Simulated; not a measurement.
# YSn3S6: from a guess to a relaxed structure

The task: take a trial cell of YSn3S6 to zero force and stress.

Program: an electronic-structure code. Level of theory: DFT PBE, scalar-relativistic, plane waves, PAW. These are calculated values, not measurements.

## (1) Starting point

The structure is cubic, space group Im-3 (No. 204). Conventional cell: a = 8.503 Å, b = 8.503 Å, c = 8.503 Å, α = 90.00°, β = 90.00°, γ = 90.00°. Around Y (site symmetry m-3) lie 6 Sn at 4.25 Å. Around Sn (site symmetry mmm) lie 4 S at 1.78 to 2.48 Å. S (site symmetry mm2) has 2 Sn at 1.78 to 2.48 Å as nearest neighbours.

Coordinates:

```cif
data_structure
_symmetry_space_group_name_H-M 'Im-3'
_symmetry_Int_Tables_number 204
_cell_length_a 8.5032
_cell_length_b 8.5032
_cell_length_c 8.5032
_cell_angle_alpha 90.000
_cell_angle_beta 90.000
_cell_angle_gamma 90.000
_cell_volume 614.83
loop_
_atom_site_label
_atom_site_type_symbol
_atom_site_symmetry_multiplicity
_atom_site_Wyckoff_symbol
_atom_site_fract_x
_atom_site_fract_y
_atom_site_fract_z
_atom_site_occupancy
Y1 Y 2 a 0.00000 0.00000 0.00000 1
Sn1 Sn 6 b 0.00000 0.50000 0.00000 1
S1 S 12 e 0.20884 0.00000 0.50000 1
```

A structure generator made this guess: Lengths come from tabulated atomic sizes and are only a guess.

## (2) A first look at the guess

Input file input.yaml:

```yaml
crystal:
  lattice:
    - [-4.25162033, 4.25162033, 4.25162033]
    - [4.25162033, -4.25162033, 4.25162033]
    - [4.25162033, 4.25162033, -4.25162033]
  atoms:
    - { symbol: "Y", position: [0.0, 0.0, 0.0] }
    - { symbol: Sn, position: [0.5, 0.0, 0.5] }
    - { symbol: Sn, position: [0.5, 0.5, 0.0] }
    - { symbol: Sn, position: [0.0, 0.5, 0.5] }
    - { symbol: S, position: [0.5, 0.70883922, 0.20883922] }
    - { symbol: S, position: [0.5, 0.29116078, 0.79116078] }
    - { symbol: S, position: [0.29116078, 0.79116078, 0.5] }
    - { symbol: S, position: [0.70883922, 0.20883922, 0.5] }
    - { symbol: S, position: [0.20883922, 0.5, 0.70883922] }
    - { symbol: S, position: [0.79116078, 0.5, 0.29116078] }
basis:
  ecutwfc: 420
kpoints:
  mp_grid: { grid: [4, 4, 4] }
hamiltonian:
  xc: pbe
scf:
  occupations: { method: gaussian, width: 0.1 }
  lower_state_search: "off"
output:
  forces: true
  stress: true
  eigenvalues: true
```

Run with:

```
$ dft run input.yaml --threads 1 --pin off --max-ram 2560MiB --backend cpu --events-out ev --progress --plain --runs-dir out
```

The program printed (excerpt; [...] marks lines left out):

```text
Warning: RAYON_NUM_THREADS=1 ignored (pool sized by the plan → 1); use --threads N
[...]
Pseudopotentials: kind: paw
Pseudopotential: Y, paw, valence charge 11, recommended cutoff 420 eV (normal), Y.paw
Pseudopotential: Sn, paw, valence charge 14, recommended cutoff 420 eV (normal), Sn.paw
Pseudopotential: S, paw, valence charge 6, recommended cutoff 420 eV (normal), S.paw
Functional definition: PBE
[...]
Crystal: 10 atoms, lattice volume = 307.414 Å³
Basis set: ecut = 420 eV, 5979 PW (Γ), exchange–correlation on 100×100×100 points (8 copies of the dense FFT grid, shifted against one another)
Bands: 55, of which v1, the nominal top of the filled ones, is band 45 counted from 1 (44 counted from 0)
[...]
Entropy (-TS):   -0.070181 eV (-7.018 meV/atom)
Fermi energy:    6.265769 eV
[...]
--- Forces (eV/Å), atoms counted from 1 ---
  atom   1  Y     -0.00000000     0.00000000     0.00000000
  atom   2  Sn     0.00000000     0.00000000    -0.00000000
  atom   3  Sn     0.00000000    -0.00000000     0.00000000
  atom   4  Sn    -0.00000000    -0.00000000     0.00000000
  atom   5  S     23.32020712    -0.00000000     0.00000000
  atom   6  S    -23.32020712    -0.00000000     0.00000000
  atom   7  S     -0.00000000    -0.00000000   -23.32020712
  atom   8  S     -0.00000000     0.00000000    23.32020712
[...]
--- Stress (GPa, compression-positive) ---
       58.079588       0.000000      -0.000000
        0.000000      58.079588       0.000000
        0.000000      -0.000000      58.079588
  P = ⅓ Tr σ = 58.0796 GPa (580.796 kbar)
--- Band table (eV; the first three rows and the last of 8) ---
[...]
```

Run time: 8.5 s. Hardware: 1 thread of Intel Xeon Platinum 8488C (Sapphire Rapids), shared host; peak memory 0.68 GiB.

Read-out: pressure 58.1 GPa, largest force 23.32 eV/Å, gap on this mesh none (metal). A guess like this is first relaxed loosely on the coarse mesh.

(Part 1 of 3 ends here.)
